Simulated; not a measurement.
# TiB2: response to strain, part 2 of 2

TiB2 is deformed so: equal xx and yy strain of +1 %. What stress and forces result, by LAPW, PAW and all-electron datasets made for the crystal?

DFT PBEsol; a database cell (COD). «Crystal datasets» are all-electron PAW datasets made for this crystal.

## 5. Datasets made for this crystal

File input.yaml:

```yaml
crystal:
  lattice:
    - [3.0594901836, 0.0, 0.0]
    - [-1.5297450918, 2.6495962217, 0.0]
    - [0.0, 0.0, 3.2284]
  atoms:
    - { symbol: Ti, position: [0.0, 0.0, 0.0] }
    - { symbol: B, position: [0.3333333333, 0.6666666667, 0.5] }
    - { symbol: B, position: [0.6666666667, 0.3333333333, 0.5] }
kpoints:
  mp_grid: { grid: [14, 14, 11] }
scf:
  occupations: { method: fermi_dirac, width: 0.03 }
hamiltonian:
  xc: pbesol
  pseudopotentials: { kind: all_electron, datasets: crystal }
output:
  forces: true
  stress: true
  eigenvalues: true
  efg: { contact_densities: true }
```

On the command line:

```console
$ dft run input.yaml --threads 1 --pin off --max-ram 4096MiB --backend cpu --events-out ev --progress --plain --runs-dir out
```

What it wrote:

```text
hamiltonian.pseudopotentials.datasets: crystal makes datasets for this crystal and solves the spheres of its atoms anew in each pass: cutoff 360.0 eV, the density's 1440.0 eV; for an error of 0.50 meV an atom under PBE, 1.5 meV for the cell; an energy difference from a run of another recipe may be off by several times the error for the cell, under r2SCAN by more, where some 0.1 meV an atom stays at smaller errors; B in spheres of 0.878 Å, 3 of its electrons in bands; Ti in spheres of 1.376 Å, 4 of its electrons in bands, 8 on its site; only band paths and densities of states list, in semicore columns, the levels of the semicore shells that are solved separately: 3s of Ti, 3p of Ti
Engine: dft
Pseudopotentials: kind: all_electron
Pseudopotential: Ti, paw, valence charge 12, recommended cutoff 360 eV (normal), Koelling and Harmon's equation, gaussian nucleus
Pseudopotential: B, paw, valence charge 3, recommended cutoff 360 eV (normal), Koelling and Harmon's equation, gaussian nucleus
Functional definition: PBEsol
  exchange = pbesol_x
  correlation = pbesol_c
Crystal: 3 atoms, lattice volume = 26.171 Å³
Basis set: ecut = 360 eV, 405 PW (Γ), exchange–correlation on 40×40×40 points (8 copies of the dense FFT grid, shifted against one another)
Bands: 9, of which v1, the nominal top of the filled ones, is band 5 counted from 1 (4 counted from 0)
Symmetry: 24 space group operations
Space group: P6/mmm (ITA 191), of the structure as read, at distance tolerance 3.0e-5 Å
k-points: 144 of 2156
Non-local potential: Ti, projectors of the file, l = 0: 1, l = 1: 1, l = 2: 2
Non-local potential: B, projectors of the file, l = 0: 1, l = 1: 1
PAW form: soft (Blöchl's): semilocal exchange-correlation on the pseudo side does not see the compensation charge
PAW one-centre angular grid: Ti, 590 points (default); XC on its mesh's 1951 points in the sphere
PAW one-centre angular grid: B, 110 points (default); XC on its mesh's 1933 points in the sphere
Initial density: superposition of atomic densities (neutral atoms: chi_scale 0, normalization atom)
Initial wavefunctions: pseudopotential atomic-orbital guess
Functional: x = pbesol(κ = 0.804, μ = 0.12345679012345678), c = pbesol(β = 0.046)
iter 1 solved again at ethr=5.55e-2 eV; its pass at ethr=1.00e-1 eV (dr2=5.55e0 eV) is discarded
SCF iter   1: F=—  HF=-24558.189782 eV  |F-HF|=—  |Δ(HF+E_count)|=         —  Δρ=1.21e-1  dr2=6.29e0  ethr=5.55e-2  ⟨swp⟩=2.0  Hψ=8151  notcnv=0
preconditioner: auto → none  [metal: Δε(μ)=0.027 eV  Ē_g=9.635 eV  σ=0.030 eV  W_gap=0.22  n_scr=2 (ndim 8)  ℏωp=23.0 eV  f_vac=0.000  D(μ)=0.57/eV (n_scr^D=2)  sad-step TF]
SCF iter   2: F=—  HF=-24556.930936 eV  |F-HF|=—  |Δ(HF+E_count)|=    1.26e0  Δρ=3.78e-2  dr2=6.06e-1  ethr=5.55e-2  ⟨swp⟩=3.3  Hψ=3076  notcnv=0  defer=7
iter 3 solved again at ethr=5.68e-4 eV; its pass at ethr=6.06e-3 eV (dr2=5.68e-2 eV) is discarded
SCF iter   3: F=—  HF=-24556.849619 eV  |F-HF|=—  |Δ(HF+E_count)|=   8.13e-2  Δρ=1.36e-2  dr2=6.02e-2  ethr=5.68e-4  ⟨swp⟩=2.2  Hψ=7485  notcnv=0  defer=7
SCF iter   4: F=—  HF=-24556.838528 eV  |F-HF|=—  |Δ(HF+E_count)|=   1.11e-2  Δρ=9.54e-3  dr2=4.57e-2  ethr=5.68e-4  ⟨swp⟩=4.0  Hψ=4187  notcnv=0  defer=2
SCF iter   5: F=—  HF=-24556.827336 eV  |F-HF|=—  |Δ(HF+E_count)|=   1.12e-2  Δρ=3.13e-3  dr2=4.66e-3  ethr=4.57e-4  ⟨swp⟩=2.0  Hψ=2595  notcnv=0  defer=2
SCF iter   6: F=—  HF=-24556.828718 eV  |F-HF|=—  |Δ(HF+E_count)|=   1.38e-3  Δρ=9.19e-4  dr2=3.61e-4  ethr=4.66e-5  ⟨swp⟩=3.5  Hψ=4127  notcnv=0  defer=3
SCF iter   7: F=—  HF=-24556.828661 eV  |F-HF|=—  |Δ(HF+E_count)|=   5.69e-5  Δρ=1.57e-4  dr2=6.89e-6  ethr=3.61e-6  ⟨swp⟩=3.0  Hψ=2392  notcnv=0  defer=2
SCF iter   8: F=—  HF=-24556.828666 eV  |F-HF|=—  |Δ(HF+E_count)|=   4.45e-6  Δρ=1.13e-4  dr2=4.41e-6  ethr=6.89e-8  ⟨swp⟩=3.8  Hψ=2884  notcnv=0
SCF iter   9: F=—  HF=-24556.828665 eV  |F-HF|=—  |Δ(HF+E_count)|=   7.13e-7  Δρ=7.39e-5  dr2=1.96e-6  ethr=4.41e-8  ⟨swp⟩=2.0  Hψ=2032  notcnv=0
SCF iter  10: F=—  HF=-24556.828665 eV  |F-HF|=—  |Δ(HF+E_count)|=   4.47e-7  Δρ=1.93e-5  dr2=1.20e-7  ethr=1.96e-8  ⟨swp⟩=3.0  Hψ=2195  notcnv=0
SCF iter  11: F=-24556.828665 eV  HF=-24556.828665 eV  |F-HF|=1.48e-9  |Δ(HF+E_count)|=   2.62e-8  Δρ=2.96e-6  dr2=2.11e-9  ethr=1.20e-9  ⟨swp⟩=3.4  Hψ=2378  notcnv=0
SCF 1 converged in 11 iterations: F = -24556.828675 eV  dr2 = 2.11e-9
  Residual-converged pass: ⟨swp⟩=4.0  Hψ=3036  notcnv=0  max |occ|·‖R‖ = 6.4e-6 eV (tolerance 6.5e-6 eV)  dr2=2.45e-9  dr2_onsite=1.24e-9  max |Δocc| = 2.8e-9
SCF converged after 11 iterations
Free energy (F): -24556.828675 eV
Harris-Foulkes:  -24556.828675 eV  (|F-HF|=1.48e-9)
Internal energy: -24556.827572 eV  (E = F + TS)
E sigma→0 (E₀):  -24556.828123 eV
Entropy (-TS):   -0.001103 eV (-0.368 meV/atom)
Past the cutoff: the bands carry plane waves up to 1.75 times it, of which those up to 1.5 times it add -0.000505 eV an atom, each by itself; the spheres take 0.000112 eV an atom off the energy for waves past 1.75 times it
By the cutoff:   a pressure is off by up to 0.007 GPa (1.2 times the spheres' own share and the shells' term, over an atom's volume, and 0.004 GPa: a bound that held against runs at twice the plane waves)
Past the cutoffs: a stress includes 0.0033 GPa for waves and charges beyond them, in addition to the slope of what the spheres take
In the spheres:  the bands' charges fall short by 5.4e-7 e at most (sound up to 1e-3), those of shells solved beside the bands by 5.7e-7 e (sound up to 5e-4)
Fermi energy:    15.228105 eV
--- Per-component energies (eV) ---
  The terms above E_closure are by the made datasets' own strengths, without shells solved beside the bands.
--- Forces (eV/Å), atoms counted from 1 ---
  atom   1  Ti    -0.00000000    -0.00000000     0.00000000
  atom   2  B     -0.00000000     0.00000000     0.00000000
  atom   3  B     -0.00000000     0.00000000     0.00000000
  max |Σ_I F_I| component: 7.40e-17 eV/Å
--- Stress (GPa, compression-positive) ---
      -11.006862       0.000000       0.000000
       -0.000000     -11.006862       0.000000
        0.000000       0.000000      -8.769793
  P = ⅓ Tr σ = -10.2612 GPa (-102.612 kbar)
  It holds what live shells' own plane waves past their cutoff add
--- PAW observables at the nuclei: V_zz in 10²¹ V/m², potentials from the cell's mean, atoms counted from 1 ---
  atom   1  Ti V_zz =    +1.959976   η = 0.0000   by run symmetry: allowed
            electrostatic potential = -2530.896580 V   contact ρ = 56683.289825 e/Å³
  atom   2  B  V_zz =    +0.293354   η = 0.0000   by run symmetry: allowed
            electrostatic potential = -330.173095 V   contact ρ = 481.473684 e/Å³
  atom   3  B  V_zz =    +0.293354   η = 0.0000   by run symmetry: allowed
            electrostatic potential = -330.173095 V   contact ρ = 481.473684 e/Å³
--- Band table (eV; the first three rows and the last of 144) ---
  k-point 0: bands = ["1.8513", "12.5863", "12.5863", "13.0199", "13.1321", "17.0616", "17.0616"]
  k-point 1: bands = ["1.9611", "11.9108", "12.6735", "12.6735", "14.1210", "16.7783", "16.7783"]
  k-point 2: bands = ["2.2772", "10.6832", "12.9324", "12.9324", "15.0377", "16.1962", "16.1962"]
  k-point 143: bands = ["6.4452", "7.0595", "9.5817", "12.0332", "12.0801", "17.6898", "19.0730"]
```

Run time: 12 s. Hardware: 1 thread of Arm Neoverse V1, shared host; peak memory 0.49 GiB.

In short: pressure -10.26 GPa; no gap; Vzz Ti1 1.96 (η = 0.00), B2 0.29 (η = 0.00) (10²¹ V/m²).

## 6. Stress and forces compared

Stress (GPa, compression positive):

| method | xx | yy | zz | yz | xz | xy |
| --- | --- | --- | --- | --- | --- | --- |
| LAPW | -11.00 | -11.00 | -8.77 | 0.00 | 0.00 | 0.00 |
| PAW | -10.96 | -10.96 | -8.78 | 0.00 | 0.00 | 0.00 |
| crystal datasets | -11.01 | -11.01 | -8.77 | 0.00 | 0.00 | 0.00 |

```
          method  pressure (GPa)  Vzz Ti1 (10²¹ V/m²)  Vzz B2 (10²¹ V/m²)  SCF cycles, by the record's count
            LAPW          -10.26                    –                   –                                  7
             PAW          -10.23                 1.88                0.26                                  6
crystal datasets          -10.26                 1.96                0.29                                 11
```

## 7. Outcome

The summary covers parts 1 to 2.

```
                                 quantity                                                 value
                                 pressure  LAPW -10.26, PAW -10.23, crystal datasets -10.26 GPa
largest shear or deviatoric stress (LAPW)                                              1.49 GPa
```

What this shows: The largest part of the stress beyond the pressure is 1.49 GPa in size, in the zz component; the atoms are carried along and not relaxed. No run of the undeformed cell stands beside it, so pressure and stress hold what the given cell had before the change, as far as its symmetry allows. PAW: stress within 0.05 GPa of LAPW. Crystal datasets: stress within 0.01 GPa of LAPW.
